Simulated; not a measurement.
Crystal: CuO2.

```
Cu O
1.0
     1.41261   -5.21075    0.00000
     1.41261    5.21075    0.00000
     0.00000    0.00000    4.34342
Cu O
2 4
Direct
  0.16725 0.83275 0.75000
  0.83275 0.16725 0.25000
  0.78897 0.21103 0.75000
  0.21103 0.78897 0.25000
  0.55149 0.44851 0.75000
  0.44851 0.55149 0.25000
```

The cell comes from a database or a generator and needn't be the stable form of this composition.

Base run:

```yaml
Program: an electronic-structure code
Functional: r2SCAN
Potentials_or_basis: built-in PAW
Cutoff: "500 eV (not typed: the program's choice for these potentials)"
k_mesh: 10 × 10 × 6
Occupations: fermi-dirac, width 0.05 eV
Spin: no spin polarisation
```

Its results: band gap on the k mesh none (metal or under the smearing width); pressure -9.3 GPa; largest force 0.557 eV/Å.

Task: The run is repeated on the same cell with these changes: functional from r2SCAN to PBEsol; cutoff from 500 eV (not typed: the program's choice for these potentials) to 420 eV (not typed: the program's choice for these potentials); k mesh from 10 × 10 × 6 to 8 × 8 × 6. What comes out?

Result: Band gap on the k mesh none (metal or under the smearing width); pressure -8.7 GPa; largest force 0.510 eV/Å.

Several settings changed at once, so the effect can't be laid on one alone.

Caveats: the run has no spin polarisation; semilocal functionals often make such compounds metallic where correlation or magnetic order opens a gap, which also shifts bond lengths; the PAW data sets come from PBE, with cores solved anew for the run's functional, which leaves a small shift of forces and pressure; the density of states is complete only up to the lowest level of the last band computed (some runs).

Time and hardware: of two timed runs behind this (inputs of 6 atoms), the shorter needed 13 s of wall time and the longer 40 s, on 2 threads of AMD EPYC 7R13 (Zen 3) or Arm Neoverse V1. Of these: r2SCAN band structure, 40 s. Launch command: `dft run input.yaml --threads 2 --pin off --max-ram 5632MiB --backend cpu --events-out ev --progress --plain --runs-dir out`. The hosts were shared, so the times are rough. The program was a development build.
